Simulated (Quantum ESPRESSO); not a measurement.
# ErH (Fm-3m) in Quantum ESPRESSO: reference runs

Aim: a first look at ErH with PBE, on the cell as given.

Everything below comes from runs of Quantum ESPRESSO 7.5. Logs are shortened: lines on timing, memory, paths and dates and some standing lists are left out, and cuts for length are marked.

## Step 1: The crystal as given

The structure is cubic, space group Fm-3m (No. 225). The conventional cell has a = 4.872 Å, b = 4.872 Å, c = 4.872 Å, α = 90.00°, β = 90.00°, γ = 90.00°. Around Er (site symmetry m-3m) lie 6 H at 2.44 Å. H (site symmetry m-3m) has 6 Er at 2.44 Å as nearest neighbours.

The cell comes from a database or a generator and needn't be the stable form of this composition.

## Step 2: Single point, PBE, collinear spin, ferromagnetic start

File pw.in:

```
&CONTROL
  calculation = 'scf'
  prefix = 'pwscf'
  outdir = './tmp'
  pseudo_dir = './pseudo'
  tprnfor = .true.
  tstress = .true.
  disk_io = 'nowf'
/
&SYSTEM
  ibrav = 0
  nat = 2
  ntyp = 2
  ecutwfc = 60
  ecutrho = 480
  nbnd = 21
  occupations = 'smearing'
  smearing = 'fd'
  degauss = 0.00367493
  nspin = 2
  starting_magnetization(1) = 0.1364
  starting_magnetization(2) = 0
/
&ELECTRONS
  conv_thr = 4d-10
  electron_maxstep = 120
  mixing_beta = 0.3
/
ATOMIC_SPECIES
Er   167.2590 Er.paw.z_22.atompaw.wentzcovitch.v1.2.upf
H      1.0080 H.pbe-rrkjus_psl.1.0.0.UPF
CELL_PARAMETERS angstrom
   0.0000000000    2.4358500000    2.4358500000
   2.4358500000    0.0000000000    2.4358500000
   2.4358500000    2.4358500000    0.0000000000
ATOMIC_POSITIONS crystal
Er     0.0000000000    0.0000000000    0.0000000000
H      0.5000000000    0.5000000000    0.5000000000
K_POINTS automatic
9 9 9 0 0 0
```

Potentials or basis: SSSP 1.3 efficiency PBE.

Launch:

```
$ OMP_NUM_THREADS=1 pw.x -in pw.in > pw.out
```

pw.out:

```text
This program is part of the open-source Quantum ESPRESSO suite
     for quantum simulation of materials; please cite
         "P. Giannozzi et al., J. Phys.:Condens. Matter 21 395502 (2009);
         "P. Giannozzi et al., J. Phys.:Condens. Matter 29 465901 (2017);
         "P. Giannozzi et al., J. Chem. Phys. 152 154105 (2020);
     in publications or presentations arising from this work. More details at

     file Er.paw.z_22.atompaw.wentzcovitch.v1.2.upf: wavefunction(s)  6S 0P 5D 0D 4F 0F renormalized
     Message from routine setup:
     using ibrav=0 with symmetry is DISCOURAGED, use correct ibrav instead

     G-vector sticks info
     --------------------
     sticks:   dense  smooth     PW     G-vecs:    dense   smooth      PW
     Sum        1393     703    211                34621    12195    2085

     Using Slab Decomposition

     bravais-lattice index     =            0
     lattice parameter (alat)  =       6.5098  a.u.
     unit-cell volume          =     195.0645 (a.u.)^3
     number of atoms/cell      =            2
     number of atomic types    =            2
     number of electrons       =        23.00
     number of Kohn-Sham states=           21
     kinetic-energy cutoff     =      60.0000  Ry
     charge density cutoff     =     480.0000  Ry
     scf convergence threshold =      4.0E-10
     mixing beta               =       0.3000
     number of iterations used =            8  plain     mixing
     Exchange-correlation= PBE
                           (   1   4   3   4   0   0   0)

     celldm(1)=   6.509751  celldm(2)=   0.000000  celldm(3)=   0.000000
     celldm(4)=   0.000000  celldm(5)=   0.000000  celldm(6)=   0.000000

     crystal axes: (cart. coord. in units of alat)
               a(1) = (   0.000000   0.707107   0.707107 )
               a(2) = (   0.707107   0.000000   0.707107 )
               a(3) = (   0.707107   0.707107   0.000000 )

     reciprocal axes: (cart. coord. in units 2 pi/alat)
               b(1) = ( -0.707107  0.707107  0.707107 )
               b(2) = (  0.707107 -0.707107  0.707107 )
               b(3) = (  0.707107  0.707107 -0.707107 )

     PseudoPot. # 1 for Er read from file:
     Er.paw.z_22.atompaw.wentzcovitch.v1.2.upf
     Pseudo is Projector augmented-wave + core cor, Zval = 22.0
     Generated using ATOMPAW code
     Shape of augmentation charge: BESSEL
     Using radial grid of 1114 points,  8 beta functions with:
                l(1) =   0
                l(2) =   0
                l(3) =   1
                l(4) =   1
                l(5) =   2
                l(6) =   2
                l(7) =   3
                l(8) =   3
     Q(r) pseudized with 0 coefficients

     PseudoPot. # 2 for H  read from file:
     H.pbe-rrkjus_psl.1.0.0.UPF
     Pseudo is Ultrasoft, Zval =  1.0
     Generated using "atomic" code by A. Dal Corso  v.5.1
     Using radial grid of  929 points,  2 beta functions with:
                l(1) =   0
                l(2) =   0
     Q(r) pseudized with 0 coefficients

     atomic species   valence    mass     pseudopotential
     Er               22.00   167.25900     Er( 1.00)
     H                 1.00     1.00800     H ( 1.00)

     Starting magnetic structure
     atomic species   magnetization
     Er              0.136
     H               0.000

     48 Sym. Ops., with inversion, found

   Cartesian axes

     site n.     atom                  positions (alat units)
         1        Er     tau(   1) = (   0.0000000   0.0000000   0.0000000  )
         2        H      tau(   2) = (   0.7071068   0.7071068   0.7071068  )

     number of k points=    35  Fermi-Dirac smearing, width (Ry)=  0.0037
                       cart. coord. in units 2pi/alat
        k(    1) = (   0.0000000   0.0000000   0.0000000), wk =   0.0013717
        k(    2) = (   0.0785674   0.0785674  -0.0785674), wk =   0.0109739
        k(    3) = (   0.1571348   0.1571348  -0.1571348), wk =   0.0109739
        k(    4) = (   0.2357023   0.2357023  -0.2357023), wk =   0.0109739
        k(    5) = (   0.3142697   0.3142697  -0.3142697), wk =   0.0109739
        k(    6) = (   0.1571348   0.0000000  -0.0000000), wk =   0.0082305
[... 27 lines left out ...]
        k(   34) = (  -0.0000000  -0.4714045   0.6285394), wk =   0.0329218
        k(   35) = (  -0.0785674  -0.3928371   0.7071068), wk =   0.0329218

     Dense  grid:    34621 G-vectors     FFT dimensions: (  45,  45,  45)

     Smooth grid:    12195 G-vectors     FFT dimensions: (  36,  36,  36)

     Generating pointlists ...
     new r_m :   0.2917 (alat units)  1.8988 (a.u.) for type    1
     new r_m :   0.2917 (alat units)  1.8988 (a.u.) for type    2

     Initial potential from superposition of free atoms

     starting charge      22.9958, renormalised to      23.0000
     Starting wfcs are   33 randomized atomic wfcs

     Self-consistent Calculation

     iteration #  1     ecut=    60.00 Ry     beta= 0.30
     Davidson diagonalization with overlap
     ethr =  1.00E-02,  avg # of iterations =  6.7

     total energy              =    -886.28000579 Ry
     estimated scf accuracy    <       1.22925506 Ry

     total magnetization       =     1.09 Bohr mag/cell
     absolute magnetization    =     1.12 Bohr mag/cell

     iteration #  2     ecut=    60.00 Ry     beta= 0.30
     Davidson diagonalization with overlap
     ethr =  5.34E-03,  avg # of iterations =  2.2

     total energy              =    -885.59694871 Ry
     estimated scf accuracy    <      17.86657329 Ry

     total magnetization       =     5.02 Bohr mag/cell
     absolute magnetization    =     5.05 Bohr mag/cell

     iteration #  3     ecut=    60.00 Ry     beta= 0.30
     Davidson diagonalization with overlap
     ethr =  5.34E-03,  avg # of iterations =  2.0

     total energy              =    -887.08644947 Ry
     estimated scf accuracy    <       0.01469223 Ry

     total magnetization       =     2.44 Bohr mag/cell
     absolute magnetization    =     2.45 Bohr mag/cell
[... 115 lines left out ...]
     total energy              =    -887.11780564 Ry
     estimated scf accuracy    <       0.00000003 Ry

     total magnetization       =     2.45 Bohr mag/cell
     absolute magnetization    =     2.55 Bohr mag/cell

     iteration # 16     ecut=    60.00 Ry     beta= 0.30
     Davidson diagonalization with overlap
     ethr =  1.04E-10,  avg # of iterations =  1.0

     total energy              =    -887.11780565 Ry
     estimated scf accuracy    <          2.5E-09 Ry

     total magnetization       =     2.45 Bohr mag/cell
     absolute magnetization    =     2.55 Bohr mag/cell

     iteration # 17     ecut=    60.00 Ry     beta= 0.30
     Davidson diagonalization with overlap
     ethr =  1.10E-11,  avg # of iterations =  1.8

     Magnetic moment per site  (integrated on atomic sphere of radius R)
     atom   1 (R=0.292)  charge= 18.7501  magn=  2.4913
     atom   2 (R=0.292)  charge=  1.4630  magn= -0.0047

     End of self-consistent calculation

 ------ SPIN UP ------------

          k = 0.0000 0.0000 0.0000 (  1471 PWs)   bands (ev):

   -34.8263  -8.4976  -8.4976  -8.4976   6.7805  11.7745  12.2141  12.2141
    12.2141  12.8752  12.8752  12.8752  17.1912  17.1912  17.1912  19.7323
    19.7323  20.8792  25.1187  26.9060  26.9060

          k = 0.0786 0.0786-0.0786 (  1501 PWs)   bands (ev):

   -34.8192  -8.6015  -8.5094  -8.5094   7.1058  11.7835  12.2010  12.2247
    12.2247  12.8526  12.8526  12.8758  16.7350  17.3587  17.3587  19.4652
    19.4652  20.3393  25.9061  27.7285  27.7298

          k = 0.1571 0.1571-0.1571 (  1525 PWs)   bands (ev):

   -34.8012  -8.8545  -8.5391  -8.5391   7.9866  11.8110  12.1704  12.2539
    12.2539  12.8038  12.8038  12.8775  15.5430  17.4225  17.4225  19.4544
    19.4544  19.8501  27.7914  29.5768  29.7372

          k = 0.2357 0.2357-0.2357 (  1528 PWs)   bands (ev):

   -34.7806  -9.1268  -8.5725  -8.5725   9.1813  11.8524  12.1442  12.2917
    12.2917  12.7596  12.7596  12.8793  14.0788  16.9934  16.9934  20.1757
    20.4152  20.4152  27.0306  30.8207  31.0319

          k = 0.3143 0.3143-0.3143 (  1519 PWs)   bands (ev):

   -34.7672  -9.2967  -8.5941  -8.5941  10.3101  11.8885  12.1699  12.3194
    12.3194  12.7359  12.7359  12.7868  12.8806  16.6492  16.6492  21.2463
    21.5055  21.5055  24.4242  29.1480  29.1480

          k = 0.1571 0.0000-0.0000 (  1507 PWs)   bands (ev):
[... 133 lines left out ...]
   -34.7587  -9.2074  -8.7680  -8.6456  10.0112  11.9133  12.2898  12.3180
    12.3484  12.6816  12.7372  12.8182  13.4532  15.9581  17.4709  20.7016
    21.6922  22.8605  24.3060  27.8946  29.7014

          k = 0.4714 0.1571-0.0000 (  1528 PWs)   bands (ev):

   -34.7633  -9.0928  -8.7591  -8.6867   9.1358  11.8957  12.2452  12.2895
    12.3038  12.7347  12.7618  12.7853  14.7383  15.3988  18.8094  19.8004
    21.8826  22.4862  25.7631  26.4522  30.1509

          k =-0.1571-0.4714 0.6285 (  1529 PWs)   bands (ev):

   -34.7528  -9.1351  -8.8535  -8.7169   9.5172  11.9312  12.2830  12.3015
    12.3362  12.7049  12.7392  12.7730  14.4233  15.5210  18.3823  20.6885
    22.2708  22.8790  24.5473  26.1771  29.7025

          k =-0.0786-0.3928 0.5500 (  1535 PWs)   bands (ev):

   -34.7504  -9.1118  -8.9316  -8.7047   9.7747  11.9406  12.2902  12.3130
    12.3718  12.6756  12.7359  12.7714  14.2065  15.6160  18.0145  20.9070
    21.6526  23.0968  24.7345  26.7785  29.3808

          k = 0.0000-0.3143 0.4714 (  1533 PWs)   bands (ev):

   -34.7572  -9.1026  -8.8838  -8.6584   9.7498  11.9170  12.2846  12.2912
    12.3339  12.6886  12.7506  12.7884  14.3855  15.1932  17.9808  20.1737
    22.1240  22.6686  25.6745  26.3348  30.7711

          k =-0.0786-0.5500 0.7071 (  1539 PWs)   bands (ev):

   -34.7477  -9.1719  -8.8243  -8.7746   9.1100  11.9503  12.2783  12.3019
    12.3259  12.7233  12.7413  12.7421  14.2866  16.3451  19.3838  21.6220
    22.6438  22.8290  24.0419  24.5012  27.7348

          k =-0.0000-0.4714 0.6285 (  1533 PWs)   bands (ev):

   -34.7461  -9.1103  -8.9333  -8.7624   9.4001  11.9570  12.2822  12.3030
    12.3526  12.7015  12.7340  12.7447  14.4815  16.0504  18.3705  21.6988
    21.9494  23.7387  23.8372  24.9789  29.1604

          k =-0.0786-0.3928 0.7071 (  1543 PWs)   bands (ev):

   -34.7469  -9.0641  -8.9601  -8.7757   9.5626  11.9536  12.2890  12.2910
    12.3720  12.6867  12.7371  12.7421  15.0366  15.2620  17.8161  21.7893
    22.5087  23.2336  24.1464  24.7397  30.4456

 ------ SPIN DOWN ----------

          k = 0.0000 0.0000 0.0000 (  1471 PWs)   bands (ev):

   -33.7459  -7.7227  -7.7227  -7.7227   6.8077  14.0973  14.0973  14.0973
    14.5600  14.5600  14.5600  14.8129  17.3594  17.3594  17.3594  19.9764
    19.9764  20.8598  25.2383  27.0574  27.0574

          k = 0.0786 0.0786-0.0786 (  1501 PWs)   bands (ev):

   -33.7381  -7.8369  -7.7354  -7.7354   7.1409  14.0670  14.0670  14.0981
    14.5239  14.5726  14.5726  14.7958  16.9404  17.5364  17.5364  19.7067
    19.7067  20.3748  26.0177  27.8873  27.8873

          k = 0.1571 0.1571-0.1571 (  1525 PWs)   bands (ev):

   -33.7183  -8.1138  -7.7674  -7.7674   8.0400  14.0047  14.0047  14.1000
    14.3801  14.6111  14.6111  14.7349  15.9128  17.6106  17.6106  19.7021
    19.7021  19.9811  27.9087  29.7565  29.9117

          k = 0.2357 0.2357-0.2357 (  1528 PWs)   bands (ev):

   -33.6957  -8.4100  -7.8034  -7.8034   9.2591  13.6966  13.9509  13.9509
    14.1022  14.6407  14.6708  14.6708  15.2210  17.1687  17.1687  20.3529
    20.6948  20.6948  27.3099  30.8657  31.1946

          k = 0.3143 0.3143-0.3143 (  1519 PWs)   bands (ev):

   -33.6809  -8.5941  -7.8266  -7.8266  10.4579  12.5512  13.9226  13.9226
    14.1036  14.6156  14.7241  14.7241  15.1128  16.8021  16.8021  21.3984
    21.8340  21.8340  24.7220  29.2436  29.2436

          k = 0.1571 0.0000-0.0000 (  1507 PWs)   bands (ev):
[... 133 lines left out ...]
   -33.6716  -8.4964  -8.0165  -7.8828  10.1240  13.3007  13.9249  13.9500
    14.0292  14.5983  14.7345  14.7499  15.0915  16.1752  17.6539  20.9658
    21.9811  23.1320  24.5045  28.1080  29.9068

          k = 0.4714 0.1571-0.0000 (  1528 PWs)   bands (ev):

   -33.6767  -8.3716  -8.0064  -7.9276   9.1981  13.9087  13.9501  13.9758
    14.3841  14.4837  14.6933  14.7202  15.3621  15.7487  19.0181  20.0454
    22.1848  22.6984  25.9562  26.7187  30.3816

          k =-0.1571-0.4714 0.6285 (  1529 PWs)   bands (ev):

   -33.6652  -8.4168  -8.1094  -7.9605   9.5872  13.8425  13.9272  13.9583
    14.3172  14.5558  14.7284  14.8027  15.1740  15.7877  18.5797  20.9348
    22.5786  23.1620  24.7511  26.4216  29.9107

          k =-0.0786-0.3928 0.5500 (  1535 PWs)   bands (ev):

   -33.6625  -8.3916  -8.1946  -7.9472   9.8594  13.7607  13.9253  13.9545
    14.2344  14.5885  14.7487  14.8400  15.0997  15.8399  18.2077  21.1746
    21.9159  23.3677  24.9799  27.0537  29.5694

          k = 0.0000-0.3143 0.4714 (  1533 PWs)   bands (ev):

   -33.6700  -8.3825  -8.1424  -7.8967   9.8405  13.7453  13.9406  13.9703
    14.1863  14.5785  14.7328  14.9460  15.0542  15.5384  18.1749  20.4435
    22.4203  22.8860  25.8448  26.6336  30.9866

          k =-0.0786-0.5500 0.7071 (  1539 PWs)   bands (ev):

   -33.6595  -8.4558  -8.0770  -8.0233   9.1533  13.8998  13.9225  13.9334
    14.2828  14.5854  14.7197  14.7521  15.1660  16.5359  19.5843  21.9064
    22.9537  23.0887  24.2814  24.7531  27.9281

          k =-0.0000-0.4714 0.6285 (  1533 PWs)   bands (ev):

   -33.6577  -8.3886  -8.1965  -8.0101   9.4564  13.8605  13.9268  13.9271
    14.4086  14.5969  14.7422  14.8607  15.1420  16.2370  18.5665  21.9016
    22.2951  24.0679  24.0881  25.2070  29.3457

          k =-0.0786-0.3928 0.7071 (  1543 PWs)   bands (ev):

   -33.6586  -8.3389  -8.2252  -8.0252   9.6296  13.8325  13.9242  13.9299
    14.5549  14.5556  14.7561  15.0937  15.3099  15.5016  18.0072  22.1055
    22.7654  23.4792  24.4100  24.9992  30.6158

     the Fermi energy is    14.6608 ev

!    total energy              =    -887.11780565 Ry
     estimated scf accuracy    <          1.2E-10 Ry
     smearing contrib. (-TS)   =      -0.00551402 Ry
     internal energy E=F+TS    =    -887.11229163 Ry

     The total energy is F=E-TS. E is the sum of the following terms:
     one-electron contribution =    -239.78149355 Ry
     hartree contribution      =     121.27643413 Ry
     xc contribution           =     -33.85396758 Ry
     ewald contribution        =    -246.74801693 Ry
     one-center paw contrib.   =    -488.00524769 Ry

     total magnetization       =     2.45 Bohr mag/cell
     absolute magnetization    =     2.55 Bohr mag/cell

     convergence has been achieved in  17 iterations

     Forces acting on atoms (cartesian axes, Ry/au):

     atom    1 type  1   force =    -0.00000000    0.00000000   -0.00000000
     atom    2 type  2   force =    -0.00000000   -0.00000000    0.00000000

     Total force =     0.000000     Total SCF correction =     0.000000

     Computing stress (Cartesian axis) and pressure

          total   stress  (Ry/bohr**3)                   (kbar)     P=       12.55
   0.00008528   0.00000000   0.00000000           12.55        0.00        0.00
   0.00000000   0.00008528   0.00000000            0.00       12.55        0.00
   0.00000000   0.00000000   0.00008528            0.00        0.00       12.55

=------------------------------------------------------------------------------=
   JOB DONE.
=------------------------------------------------------------------------------=
```

Run time: 85 s. Hardware: 1 thread of Intel Xeon Platinum 8488C (Sapphire Rapids), shared host; peak memory 0.4 GiB.

Results:

| Item | Value |
| --- | --- |
| Free energy | -12069.8526 eV |
| Pressure | 1.3 GPa |
| Band gap on the k mesh | none (metal or under the smearing width) |
| Net moment | 2.45 μB per cell |
| Absolute moment | 2.55 μB per cell |
| Site moments | Er +2.49; H -0.00 μB |
| Valence electrons inside the program's atomic spheres | Er 18.75; H 1.46 |

Levels at points of the mesh, in eV from the Fermi level:
Spin up:
```csv
k point,band 11,band 12,band 13,band 14,band 15,band 16
"(0.00, 0.00, 0.00)",-1.79,-1.79,2.53,2.53,2.53,5.07
```
Spin down:
| k point | band 6 | band 7 | band 8 | band 9 | band 10 | band 11 | band 12 | band 13 | band 14 | band 15 |
| --- | --- | --- | --- | --- | --- | --- | --- | --- | --- | --- |
| (0.00, 0.00, 0.00) | -0.56 | -0.56 | -0.56 | -0.10 | -0.10 | -0.10 | 0.15 | 2.70 | 2.70 | 2.70 |

Caveat: the magnetic or orbital state may not be the lowest; spin-orbit coupling is left out, which moves the levels of the heavy elements; without U or exact exchange the f levels are misplaced, which can close gaps and shift moments and volumes. The state reached can hang on the start; a lower one may exist.
